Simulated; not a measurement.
# Al3Cu2: tests of the settings

The task, for Al3Cu2: test the length of the Broyden history, then see how the mixing preconditioner moves the results.

Method: DFT PBEsol, scalar-relativistic, plane waves, PAW.

2 further runs of the same task are left out: 1 that didn't finish, 1 set aside as unsound or not needed. Runs told in other sessions of the task aren't counted.

## (1) Starting point

It takes space group P-3m1 (No. 164, trigonal). The conventional cell has a = 4.092 Å, b = 4.092 Å, c = 4.993 Å, α = 90.00°, β = 90.00°, γ = 120.00°. Around Al (site symmetry -3m) lie 6 Cu at 2.49 Å. Al (site symmetry 3m) has 5 Cu at 2.44 to 2.55 Å and 3 Al at 2.80 Å in its first shell of neighbours. Cu (site symmetry 3m) has 8 Al at 2.44 to 2.55 Å in its first shell of neighbours.

Structure file:

```
CELL_PARAMETERS angstrom
4.09195 0.00000 0.00000
-2.04598 3.54373 0.00000
0.00000 0.00000 4.99278
ATOMIC_POSITIONS crystal
Al 0.00000 0.00000 0.00000
Al 0.33333 0.66667 0.34993
Al 0.66667 0.33333 0.65007
Cu 0.33333 0.66667 0.83951
Cu 0.66667 0.33333 0.16049
```

Source of the structure: the Materials Project (structure only). It is taken as it stands there.

## (2) The base input

File input.yaml:

```yaml
crystal:
  lattice:
    - [4.0919516368, 0.0, 0.0]
    - [-2.0459758184, 3.5437340685, 0.0]
    - [0.0, 0.0, 4.9927787]
  atoms:
    - { symbol: Al, position: [0.0, 0.0, 0.0] }
    - { symbol: Al, position: [0.33333333, 0.66666667, 0.34992535] }
    - { symbol: Al, position: [0.66666667, 0.33333333, 0.65007465] }
    - { symbol: Cu, position: [0.33333333, 0.66666667, 0.83951213] }
    - { symbol: Cu, position: [0.66666667, 0.33333333, 0.16048787] }
basis:
  ecutwfc: 420
kpoints:
  mp_grid: { grid: [12, 12, 8] }
hamiltonian:
  xc: pbesol
scf:
  occupations: { method: gaussian, width: 0.1 }
output:
  forces: true
  stress: true
  eigenvalues: true
  populations: true
  write_density: true
  write_potential: true
  elf: true
  volumetric_format: npy
```


## (3) Length of the Broyden history: 2

File input.yaml:

```yaml
crystal:
  lattice:
    - [4.0919516368, 0.0, 0.0]
    - [-2.0459758184, 3.5437340685, 0.0]
    - [0.0, 0.0, 4.9927787]
  atoms:
    - { symbol: Al, position: [0.0, 0.0, 0.0] }
    - { symbol: Al, position: [0.3333333333, 0.6666666667, 0.34992535] }
    - { symbol: Al, position: [0.6666666667, 0.3333333333, 0.65007465] }
    - { symbol: Cu, position: [0.3333333333, 0.6666666667, 0.83951213] }
    - { symbol: Cu, position: [0.6666666667, 0.3333333333, 0.16048787] }
basis:
  ecutwfc: 420
kpoints:
  mp_grid: { grid: [12, 12, 8] }
hamiltonian:
  xc: pbesol
scf:
  occupations: { method: gaussian, width: 0.1 }
  mixing: { ndim: 2, algorithm: broyden }
  max_iter: 120
  lower_state_search: "off"
  initial_density: { chi_scale: 0, normalization: atom }
output:
  forces: true
  stress: true
  eigenvalues: true
```

Command:

```console
> dft run input.yaml --threads 1 --pin off --max-ram 2560MiB --backend cpu --events-out ev --progress --plain --runs-dir out
```

The log of the run (excerpt; [...] marks lines left out):

```text
Warning: RAYON_NUM_THREADS=1 ignored (pool sized by the plan → 1); use --threads N
[...]
Pseudopotentials: kind: paw
Pseudopotential: Al, paw, valence charge 3, recommended cutoff 420 eV (normal), Al.paw
Pseudopotential: Cu, paw, valence charge 19, recommended cutoff 420 eV (normal), Cu.paw
Functional definition: PBEsol
[...]
Crystal: 5 atoms, lattice volume = 72.399 Å³
Basis set: ecut = 420 eV, 1397 PW (Γ), exchange–correlation on 60×60×72 points (8 copies of the dense FFT grid, shifted against one another)
Bands: 29, of which v1, the nominal top of the filled ones, is band 24 counted from 1 (23 counted from 0)
Symmetry: 12 space group operations
Space group: P-3m1 (ITA 164), of the structure as read, at distance tolerance 4.2e-5 Å
k-points: 131 of 1152
[...]
SCF iter   1: F=—  HF=-14757.175446 eV  |F-HF|=—  |Δ(HF+E_count)|=         —  Δρ=2.93e-1  dr2=4.30e1  ethr=3.10e-3  ⟨swp⟩=6.2  Hψ=16726  notcnv=0
[...]
SCF iter  16: F=-14752.040272 eV  HF=-14752.040272 eV  |F-HF|=4.40e-8  |Δ(HF+E_count)|=   1.58e-8  Δρ=1.34e-5  dr2=8.99e-8  ethr=2.13e-10  ⟨swp⟩=4.0  Hψ=12024  notcnv=0
[...]
SCF converged after 16 iterations
Stability not checked: this state was not tested for a lower state beside it, because the mixer in use, unlike msr1, does not test its closes by its own steps (another_mixer; see scf.mixing.algorithm and scf.lower_state_search)
Free energy (F): -14752.040272 eV
[...]
E sigma→0 (E₀):  -14752.036825 eV
Entropy (-TS):   -0.006894 eV (-1.379 meV/atom)
Fermi energy:    11.264861 eV
[...]
--- Forces (eV/Å), atoms counted from 1 ---
  atom   1  Al     0.00000000    -0.00000000     0.00000000
  atom   2  Al     0.00000000    -0.00000000     0.02715420
  atom   3  Al     0.00000000     0.00000000    -0.02715420
  atom   4  Cu     0.00000000    -0.00000000     0.06215966
  atom   5  Cu     0.00000000     0.00000000    -0.06215966
[...]
--- Stress (GPa, compression-positive) ---
        0.299418       0.000000      -0.000000
        0.000000       0.299418      -0.000000
       -0.000000       0.000000      -0.201885
  P = ⅓ Tr σ = 0.1323 GPa (1.323 kbar)
--- Band table (eV; the first three rows and the last of 131) ---
[...]
```

Wall time 60 s (1 thread of AMD EPYC (Zen 3), shared host); peak memory 0.48 GiB.

This run gives -2950.4074 eV/atom at zero smearing, pressure 0.13 GPa, largest force 0.062 eV/Å and no gap on the mesh.

## (4) Length of the Broyden history: 3

input.yaml, as its differences from that of step 3:

```diff
@@ -19,3 +19,3 @@
   occupations: { method: gaussian, width: 0.1 }
-  mixing: { ndim: 2, algorithm: broyden }
+  mixing: { ndim: 3, algorithm: broyden }
   max_iter: 120
```

Command:

```console
> dft run input.yaml --threads 1 --pin off --max-ram 2560MiB --backend cpu --events-out ev --progress --plain --runs-dir out
```

The log of the run (excerpt; [...] marks lines left out):

```text
Warning: RAYON_NUM_THREADS=1 ignored (pool sized by the plan → 1); use --threads N
[...]
[... 4 set-up lines as earlier in the session ...]
[...]
Crystal: 5 atoms, lattice volume = 72.399 Å³
Basis set: ecut = 420 eV, 1397 PW (Γ), exchange–correlation on 60×60×72 points (8 copies of the dense FFT grid, shifted against one another)
Bands: 29, of which v1, the nominal top of the filled ones, is band 24 counted from 1 (23 counted from 0)
[... 2 set-up lines as earlier in the session ...]
k-points: 131 of 1152
[...]
SCF iter   1: F=—  HF=-14757.175446 eV  |F-HF|=—  |Δ(HF+E_count)|=         —  Δρ=2.93e-1  dr2=4.30e1  ethr=3.10e-3  ⟨swp⟩=6.2  Hψ=16726  notcnv=0
[...]
SCF converged after 14 iterations
Stability not checked: this state was not tested for a lower state beside it, because the mixer in use, unlike msr1, does not test its closes by its own steps (another_mixer; see scf.mixing.algorithm and scf.lower_state_search)
Free energy (F): -14752.040272 eV
[...]
E sigma→0 (E₀):  -14752.036825 eV
Entropy (-TS):   -0.006894 eV (-1.379 meV/atom)
Fermi energy:    11.264869 eV
[...]
--- Forces (eV/Å), atoms counted from 1 ---
  atom   1  Al     0.00000000    -0.00000000     0.00000000
  atom   2  Al    -0.00000000    -0.00000000     0.02721275
  atom   3  Al     0.00000000     0.00000000    -0.02721275
  atom   4  Cu     0.00000000    -0.00000000     0.06211839
  atom   5  Cu     0.00000000     0.00000000    -0.06211839
[...]
--- Stress (GPa, compression-positive) ---
        0.299619       0.000000      -0.000000
        0.000000       0.299619      -0.000000
       -0.000000      -0.000000      -0.201890
  P = ⅓ Tr σ = 0.1324 GPa (1.324 kbar)
--- Band table (eV; the first three rows and the last of 131) ---
[...]
```

Run time: 45 s. Hardware: 1 thread of AMD EPYC (Zen 3), shared host; peak memory 0.47 GiB.

This run gives -2950.4074 eV/atom at zero smearing, pressure 0.13 GPa, largest force 0.062 eV/Å and no gap on the mesh.

## (5) Length of the Broyden history: 8

input.yaml, as its differences from that of step 4:

```diff
@@ -19,3 +19,3 @@
   occupations: { method: gaussian, width: 0.1 }
-  mixing: { ndim: 3, algorithm: broyden }
+  mixing: { ndim: 8, algorithm: broyden }
   max_iter: 120
```

Command:

```console
> dft run input.yaml --threads 1 --pin off --max-ram 2560MiB --backend cpu --events-out ev --progress --plain --runs-dir out
```

The log of the run (excerpt; [...] marks lines left out):

```text
Warning: RAYON_NUM_THREADS=1 ignored (pool sized by the plan → 1); use --threads N
[...]
[... 4 set-up lines as earlier in the session ...]
[...]
Crystal: 5 atoms, lattice volume = 72.399 Å³
Basis set: ecut = 420 eV, 1397 PW (Γ), exchange–correlation on 60×60×72 points (8 copies of the dense FFT grid, shifted against one another)
Bands: 29, of which v1, the nominal top of the filled ones, is band 24 counted from 1 (23 counted from 0)
[... 2 set-up lines as earlier in the session ...]
k-points: 131 of 1152
[...]
SCF iter   1: F=—  HF=-14757.175446 eV  |F-HF|=—  |Δ(HF+E_count)|=         —  Δρ=2.93e-1  dr2=4.30e1  ethr=3.10e-3  ⟨swp⟩=6.2  Hψ=16726  notcnv=0
[...]
SCF converged after 13 iterations
Stability not checked: this state was not tested for a lower state beside it, because the mixer in use, unlike msr1, does not test its closes by its own steps (another_mixer; see scf.mixing.algorithm and scf.lower_state_search)
Free energy (F): -14752.040272 eV
[...]
E sigma→0 (E₀):  -14752.036825 eV
Entropy (-TS):   -0.006895 eV (-1.379 meV/atom)
Fermi energy:    11.264819 eV
[...]
--- Forces (eV/Å), atoms counted from 1 ---
  atom   1  Al     0.00000000    -0.00000000     0.00000000
  atom   2  Al     0.00000000    -0.00000000     0.02720592
  atom   3  Al     0.00000000     0.00000000    -0.02720592
  atom   4  Cu     0.00000000    -0.00000000     0.06212723
  atom   5  Cu    -0.00000000     0.00000000    -0.06212723
[...]
--- Stress (GPa, compression-positive) ---
        0.300092       0.000000      -0.000000
        0.000000       0.300092      -0.000000
       -0.000000      -0.000000      -0.201267
  P = ⅓ Tr σ = 0.1330 GPa (1.330 kbar)
--- Band table (eV; the first three rows and the last of 131) ---
[...]
```

It took 44 s on 1 thread of AMD EPYC (Zen 3), shared host; peak memory 0.48 GiB.

Read-out: -2950.4074 eV/atom at zero smearing, pressure 0.13 GPa, largest force 0.062 eV/Å and no gap on the mesh.

## (6) Length of the Broyden history set to 16

input.yaml, as its differences from that of step 5:

```diff
@@ -19,3 +19,3 @@
   occupations: { method: gaussian, width: 0.1 }
-  mixing: { ndim: 8, algorithm: broyden }
+  mixing: { ndim: 16, algorithm: broyden }
   max_iter: 120
```

Command:

```console
> dft run input.yaml --threads 1 --pin off --max-ram 2560MiB --backend cpu --events-out ev --progress --plain --runs-dir out
```

The log of the run (excerpt; [...] marks lines left out):

```text
Warning: RAYON_NUM_THREADS=1 ignored (pool sized by the plan → 1); use --threads N
[...]
[... 4 set-up lines as earlier in the session ...]
[...]
Crystal: 5 atoms, lattice volume = 72.399 Å³
Basis set: ecut = 420 eV, 1397 PW (Γ), exchange–correlation on 60×60×72 points (8 copies of the dense FFT grid, shifted against one another)
Bands: 29, of which v1, the nominal top of the filled ones, is band 24 counted from 1 (23 counted from 0)
[... 2 set-up lines as earlier in the session ...]
k-points: 131 of 1152
[...]
SCF iter   1: F=—  HF=-14757.175446 eV  |F-HF|=—  |Δ(HF+E_count)|=         —  Δρ=2.93e-1  dr2=4.30e1  ethr=3.10e-3  ⟨swp⟩=6.2  Hψ=16726  notcnv=0
[...]
SCF converged after 13 iterations
Stability not checked: this state was not tested for a lower state beside it, because the mixer in use, unlike msr1, does not test its closes by its own steps (another_mixer; see scf.mixing.algorithm and scf.lower_state_search)
Free energy (F): -14752.040272 eV
[...]
E sigma→0 (E₀):  -14752.036825 eV
Entropy (-TS):   -0.006895 eV (-1.379 meV/atom)
Fermi energy:    11.264826 eV
[...]
--- Forces (eV/Å), atoms counted from 1 ---
  atom   1  Al     0.00000000     0.00000000     0.00000000
  atom   2  Al     0.00000000    -0.00000000     0.02720571
  atom   3  Al     0.00000000     0.00000000    -0.02720571
  atom   4  Cu     0.00000000    -0.00000000     0.06212281
  atom   5  Cu     0.00000000     0.00000000    -0.06212281
[...]
--- Stress (GPa, compression-positive) ---
        0.299991       0.000000      -0.000000
        0.000000       0.299991       0.000000
       -0.000000       0.000000      -0.201379
  P = ⅓ Tr σ = 0.1329 GPa (1.329 kbar)
--- Band table (eV; the first three rows and the last of 131) ---
[...]
```

Run time: 46 s. Hardware: 1 thread of AMD EPYC (Zen 3), shared host; peak memory 0.48 GiB.

This run gives -2950.4074 eV/atom at zero smearing, pressure 0.13 GPa, largest force 0.062 eV/Å and no gap on the mesh.

## (7) Summary: the length of the Broyden history

Each run starts from the atoms' densities, without the program's better default start. The mixer is switched to Broyden's for this series.

```csv
length of the Broyden history,converged,SCF cycles,energy above the lowest (meV/atom),CPU time
2,yes,16,0.00,59 s
3,yes,14,0.00,45 s
8,yes,13,0.00,44 s
16,yes,13,0.00,46 s
```

The times were taken beside other jobs on the same host; read them as orders of magnitude.

Residual dr2 (eV) at cycles 1, 3, 5 and 9:

```csv
length of the Broyden history,1,3,5,9
2,4.3e+01,9.3e-01,3.3e-01,1.8e-04
3,4.3e+01,9.3e-01,1.8e-01,2.9e-05
8,4.3e+01,9.3e-01,1.8e-01,2.8e-03
16,4.3e+01,9.3e-01,1.8e-01,2.8e-03
```

(Part 1 of 2 ends here.)
